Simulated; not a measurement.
# TiAl: a listed cell, distorted in several ways

Aim: see how energy, forces, stress and gap of TiAl answer to random distortions, further strains and shifts, swapped elements, distortions that keep the symmetry, other functionals. Nothing is relaxed unless a step says so.

Method: DFT PBE, scalar-relativistic, plane waves, PAW.

1 further run of the same task is left out (set aside as unsound or not needed).

## (1) The structure to begin with

The structure is tetragonal, space group P4/mmm (No. 123). Conventional cell: a = 2.837 Å, b = 2.837 Å, c = 4.059 Å, α = 90.00°, β = 90.00°, γ = 90.00°. Ti (site symmetry 4/mmm) has 4 Ti at 2.84 Å and 8 Al at 2.85 Å as nearest neighbours. Al (site symmetry 4/mmm) is surrounded by 4 Al at 2.84 Å and 8 Ti at 2.85 Å.

Coordinates:

```
CELL_PARAMETERS angstrom
2.83730 0.00000 0.00000
0.00000 2.83730 0.00000
0.00000 0.00000 4.05910
ATOMIC_POSITIONS crystal
Ti 0.00000 0.00000 0.00000
Al 0.50000 0.50000 0.50000
```

The structure comes from the Crystallography Open Database.

## (2) A change within a subgroup

Against the listed cell: strain xx, yy, zz, yz, xz, xy = +2.1, +8.6, +0.8, +0.0, +0.0, -6.0 %; atoms moved by 0.06 Å root mean square, at most 0.06 Å.

input.yaml

```yaml
crystal:
  lattice:
    - [2.897081911, -0.170238, 0.0]
    - [-0.170238, 3.080059388, 0.0]
    - [0.0, 0.0, 4.091045117]
  atoms:
    - { symbol: Ti, position: [0.0, 0.0, -0.0147816018] }
    - { symbol: Al, position: [0.5, 0.5, 0.5147816018] }
basis:
  ecutwfc: 420
kpoints:
  mp_grid: { grid: [12, 12, 10] }
hamiltonian:
  xc: pbe
scf:
  occupations: { method: gaussian, width: 0.1 }
output:
  forces: true
  stress: true
  eigenvalues: true
  populations: true
```

The run is started by

```console
$ dft run input.yaml --threads 1 --pin off --max-ram 1331MiB --backend cpu --events-out ev --progress --plain --runs-dir out
```

Log, cut to the lines that bear on the results:

```text
Warning: RAYON_NUM_THREADS=1 ignored (pool sized by the plan → 1); use --threads N
[...]
Pseudopotentials: kind: paw
Pseudopotential: Ti, paw, valence charge 12, recommended cutoff 420 eV (normal), Ti.paw
Pseudopotential: Al, paw, valence charge 3, recommended cutoff 420 eV (normal), Al.paw
Functional definition: PBE
[...]
Crystal: 2 atoms, lattice volume = 36.387 Å³
Basis set: ecut = 420 eV, 717 PW (Γ), exchange–correlation on 40×48×60 points (8 copies of the dense FFT grid, shifted against one another)
Bands: 12, of which v1, the nominal top of the filled ones, is band 8 counted from 1 (7 counted from 0)
Symmetry: 2 space group operations
Space group: P2 (ITA 3), of the structure as read, at distance tolerance 3.3e-5 Å
k-points: 444 of 1440 (time reversal used)
[...]
SCF iter   1: F=—  HF=-3037.722634 eV  |F-HF|=—  |Δ(HF+E_count)|=         —  Δρ=3.50e-3  dr2=4.24e-3  ethr=1.77e-3  ⟨swp⟩=5.0  Hψ=26868  notcnv=0
[...]
SCF iter   6: F=-3037.722104 eV  HF=-3037.722104 eV  |F-HF|=1.59e-8  |Δ(HF+E_count)|=   8.10e-8  Δρ=9.25e-6  dr2=3.37e-8  ethr=6.67e-10  ⟨swp⟩=4.9  Hψ=19779  notcnv=0
[...]
SCF converged after 6 iterations
Free energy (F): -3037.722104 eV
[...]
E sigma→0 (E₀):  -3037.717082 eV
Entropy (-TS):   -0.010045 eV (-5.022 meV/atom)
Fermi energy:    9.578806 eV
[...]
--- Forces (eV/Å), atoms counted from 1 ---
  atom   1  Ti     0.00000000     0.00000000     0.53053176
  atom   2  Al     0.00000000     0.00000000    -0.53059801
[...]
--- Stress (GPa, compression-positive) ---
       -8.253324       4.756432       0.000000
        4.756436     -13.210728      -0.000000
        0.000000      -0.000000      -6.706193
  P = ⅓ Tr σ = -9.3901 GPa (-93.901 kbar)
--- Band table (eV; the first three rows and the last of 444) ---
  k-point 0: bands = ["-47.2680", "-23.6382", "-23.4009", "-23.2438", "1.0634", "8.0115", "8.9208", "9.6288", "11.0804", "11.6335", "12.1708", "15.3330"]
[...]
--- Löwdin populations: 2 sites ---
  site symbol       q [e]
     0     Ti     11.4413
     1     Al      3.4700
  spilling = 0.005914 (of n_electrons = 15.000000)
```

It took 40 s on 1 thread of an x86-64 CPU, shared host; peak memory 0.53 GiB.

Per atom:

| atom | Löwdin electrons |
| --- | --- |
| Ti1 | 11.44 |
| Al2 | 3.47 |

## (3) A random distortion, cell strained

The change: strain xx, yy, zz, yz, xz, xy = +2.9, +2.2, +1.7, -0.3, +0.1, -1.0 %; atoms moved by 0.06 Å root mean square, at most 0.06 Å.

input.yaml

```yaml
crystal:
  lattice:
    - [2.918531899, -0.028373, 0.002014483]
    - [-0.028373, 2.900515044, -0.009675193]
    - [0.002881961, -0.013841531, 4.129403612]
  atoms:
    - { symbol: Ti, position: [-0.0047263243, -0.0132767067, -0.0110221478] }
    - { symbol: Al, position: [0.5047263243, 0.5132767067, 0.5110221478] }
basis:
  ecutwfc: 420
kpoints:
  mp_grid: { grid: [12, 12, 10] }
hamiltonian:
  xc: pbe
scf:
  occupations: { method: gaussian, width: 0.1 }
output:
  forces: true
  stress: true
  eigenvalues: true
  populations: true
```

The run is started by

```console
$ dft run input.yaml --threads 1 --pin off --max-ram 1331MiB --backend cpu --events-out ev --progress --plain --runs-dir out
```

Log, cut to the lines that bear on the results:

```text
Warning: RAYON_NUM_THREADS=1 ignored (pool sized by the plan → 1); use --threads N
[...]
[... 4 set-up lines as earlier in the session ...]
[...]
Crystal: 2 atoms, lattice volume = 34.953 Å³
Basis set: ecut = 420 eV, 673 PW (Γ), exchange–correlation on 40×40×60 points (8 copies of the dense FFT grid, shifted against one another)
Bands: 12, of which v1, the nominal top of the filled ones, is band 8 counted from 1 (7 counted from 0)
Symmetry: 1 space group operations
Space group: P1 (ITA 1), of the structure as read, at distance tolerance 3.3e-5 Å
k-points: 724 of 1440 (time reversal used)
[...]
SCF iter   1: F=—  HF=-3037.890921 eV  |F-HF|=—  |Δ(HF+E_count)|=         —  Δρ=2.69e-3  dr2=1.53e-3  ethr=1.77e-3  ⟨swp⟩=5.0  Hψ=43809  notcnv=0
[...]
SCF converged after 6 iterations
Free energy (F): -3037.890976 eV
[...]
E sigma→0 (E₀):  -3037.886287 eV
Entropy (-TS):   -0.009379 eV (-4.690 meV/atom)
Fermi energy:    10.034424 eV
[...]
--- Forces (eV/Å), atoms counted from 1 ---
  atom   1  Ti     0.11223221     0.29652101     0.42224651
  atom   2  Al    -0.11222973    -0.29652196    -0.42232462
[...]
--- Stress (GPa, compression-positive) ---
       -7.629033       0.915478       0.088673
        0.915478      -7.002553       1.043346
        0.088673       1.043345      -5.741700
  P = ⅓ Tr σ = -6.7911 GPa (-67.911 kbar)
--- Band table (eV; the first three rows and the last of 724) ---
  k-point 0: bands = ["-46.7277", "-23.1131", "-22.7512", "-22.7332", "1.3524", "8.3309", "9.2795", "9.7855", "11.9324", "12.0148", "12.9894", "15.7886"]
[...]
--- Löwdin populations: 2 sites ---
  site symbol       q [e]
     0     Ti     11.4456
     1     Al      3.4675
  spilling = 0.005793 (of n_electrons = 15.000000)
```

Wall time 63 s (1 thread of an x86-64 CPU, shared host); peak memory 0.65 GiB.

Per atom:

| atom | Löwdin electrons |
| --- | --- |
| Ti1 | 11.45 |
| Al2 | 3.47 |

## (4) A change within a subgroup

What differs from the listed cell: strain xx, yy, zz, yz, xz, xy = -0.4, -0.4, +8.6, +0.0, +0.0, +0.0 %; atoms moved by 0.03 Å root mean square, at most 0.03 Å.

input.yaml

```yaml
crystal:
  lattice:
    - [2.825042864, 0.0, 0.0]
    - [0.0, 2.825042864, 0.0]
    - [0.0, 0.0, 4.406883688]
  atoms:
    - { symbol: Ti, position: [0.0, 0.0, 0.0073908009] }
    - { symbol: Al, position: [0.5, 0.5, 0.4926091991] }
basis:
  ecutwfc: 420
kpoints:
  mp_grid: { grid: [14, 14, 10] }
hamiltonian:
  xc: pbe
scf:
  occupations: { method: gaussian, width: 0.1 }
output:
  forces: true
  stress: true
  eigenvalues: true
```

The run is started by

```console
$ dft run input.yaml --threads 1 --pin off --max-ram 1331MiB --backend cpu --events-out ev --progress --plain --runs-dir out
```

Log, cut to the lines that bear on the results:

```text
Warning: RAYON_NUM_THREADS=1 ignored (pool sized by the plan → 1); use --threads N
[...]
[... 4 set-up lines as earlier in the session ...]
[...]
Crystal: 2 atoms, lattice volume = 35.171 Å³
Basis set: ecut = 420 eV, 691 PW (Γ), exchange–correlation on 40×40×60 points (8 copies of the dense FFT grid, shifted against one another)
Bands: 12, of which v1, the nominal top of the filled ones, is band 8 counted from 1 (7 counted from 0)
Symmetry: 8 space group operations
Space group: P4mm (ITA 99), of the structure as read, at distance tolerance 3.3e-5 Å
k-points: 216 of 1960 (time reversal used)
[...]
SCF iter   1: F=—  HF=-3037.871748 eV  |F-HF|=—  |Δ(HF+E_count)|=         —  Δρ=4.23e-3  dr2=2.54e-3  ethr=1.77e-3  ⟨swp⟩=4.9  Hψ=13112  notcnv=0
[...]
SCF iter   6: F=-3037.871605 eV  HF=-3037.871605 eV  |F-HF|=5.02e-9  |Δ(HF+E_count)|=   1.23e-7  Δρ=8.25e-6  dr2=1.79e-8  ethr=6.67e-10  ⟨swp⟩=5.1  Hψ=11093  notcnv=0
[...]
SCF converged after 6 iterations
Free energy (F): -3037.871605 eV
[...]
E sigma→0 (E₀):  -3037.866353 eV
Entropy (-TS):   -0.010504 eV (-5.252 meV/atom)
Fermi energy:    9.993490 eV
[...]
--- Forces (eV/Å), atoms counted from 1 ---
  atom   1  Ti    -0.00000000     0.00000000    -0.22352589
  atom   2  Al    -0.00000000     0.00000000     0.22353646
[...]
--- Stress (GPa, compression-positive) ---
       -5.360873       0.000000      -0.000000
        0.000000      -5.360873       0.000000
       -0.000000       0.000000     -11.673768
  P = ⅓ Tr σ = -7.4652 GPa (-74.652 kbar)
--- Band table (eV; the first three rows and the last of 216) ---
  k-point 0: bands = ["-46.7658", "-23.1577", "-22.7163", "-22.7163", "1.2202", "8.0017", "8.8289", "9.1996", "12.1107", "12.1107", "13.2110", "14.6934"]
[...]
```

It took 14 s on 1 thread of an x86-64 CPU, shared host; peak memory 0.42 GiB.

Sizes of the forces (eV/Å): Ti1 0.22, Al2 0.22.

## (5) A distortion of lower symmetry

What differs from the listed cell: strain xx, yy, zz, yz, xz, xy = +4.2, +2.6, +5.0, +4.5, +3.2, -6.0 %.

input.yaml

```yaml
crystal:
  lattice:
    - [2.956097751, -0.170238, 0.0907936]
    - [-0.170238, 2.910984681, 0.127933857]
    - [0.1298912, 0.183024819, 4.261892636]
  atoms:
    - { symbol: Ti, position: [0.0, 0.0, 0.0] }
    - { symbol: Al, position: [0.5, 0.5, 0.5] }
basis:
  ecutwfc: 420
kpoints:
  mp_grid: { grid: [12, 12, 10] }
hamiltonian:
  xc: pbe
scf:
  occupations: { method: gaussian, width: 0.1 }
output:
  forces: true
  stress: true
  eigenvalues: true
  populations: true
```

The run is started by

```console
$ dft run input.yaml --threads 1 --pin off --max-ram 1331MiB --backend cpu --events-out ev --progress --plain --runs-dir out
```

Log, cut to the lines that bear on the results:

```text
Warning: RAYON_NUM_THREADS=1 ignored (pool sized by the plan → 1); use --threads N
[...]
[... 4 set-up lines as earlier in the session ...]
[...]
Crystal: 2 atoms, lattice volume = 36.442 Å³
Basis set: ecut = 420 eV, 707 PW (Γ), exchange–correlation on 40×40×60 points (8 copies of the dense FFT grid, shifted against one another)
Bands: 12, of which v1, the nominal top of the filled ones, is band 8 counted from 1 (7 counted from 0)
[... 1 set-up line as earlier in the session ...]
Space group: P-1 (ITA 2), of the structure as read, at distance tolerance 3.3e-5 Å
k-points: 724 of 1440
[...]
SCF iter   1: F=—  HF=-3037.663421 eV  |F-HF|=—  |Δ(HF+E_count)|=         —  Δρ=3.53e-3  dr2=1.92e-3  ethr=1.77e-3  ⟨swp⟩=5.0  Hψ=43667  notcnv=0
[...]
SCF iter   6: F=-3037.663393 eV  HF=-3037.663393 eV  |F-HF|=4.47e-10  |Δ(HF+E_count)|=   1.55e-8  Δρ=2.09e-6  dr2=1.04e-9  ethr=1.05e-10  ⟨swp⟩=1.3  Hψ=26976  notcnv=0
[...]
SCF converged after 6 iterations
Free energy (F): -3037.663393 eV
[...]
E sigma→0 (E₀):  -3037.658230 eV
Entropy (-TS):   -0.010328 eV (-5.164 meV/atom)
Fermi energy:    9.520139 eV
[...]
--- Forces (eV/Å), atoms counted from 1 ---
  atom   1  Ti     0.00000000     0.00000000     0.00000000
  atom   2  Al     0.00000000     0.00000000     0.00000000
[...]
--- Stress (GPa, compression-positive) ---
      -10.190390       4.692131      -6.558786
        4.692132      -8.910671      -7.732427
       -6.558785      -7.732426      -7.798966
  P = ⅓ Tr σ = -8.9667 GPa (-89.667 kbar)
--- Band table (eV; the first three rows and the last of 724) ---
  k-point 0: bands = ["-47.2850", "-23.6694", "-23.3346", "-23.2889", "1.0161", "7.8769", "8.9324", "9.0435", "11.2145", "11.5524", "12.2832", "14.8128"]
[...]
--- Löwdin populations: 2 sites ---
  site symbol       q [e]
     0     Ti     11.4442
     1     Al      3.4655
  spilling = 0.006022 (of n_electrons = 15.000000)
```

It took 41 s on 1 thread of an x86-64 CPU, shared host; peak memory 0.57 GiB.

By site:

| atom | Löwdin electrons |
| --- | --- |
| Ti1 | 11.44 |
| Al2 | 3.47 |

[end of part 1 of 2]
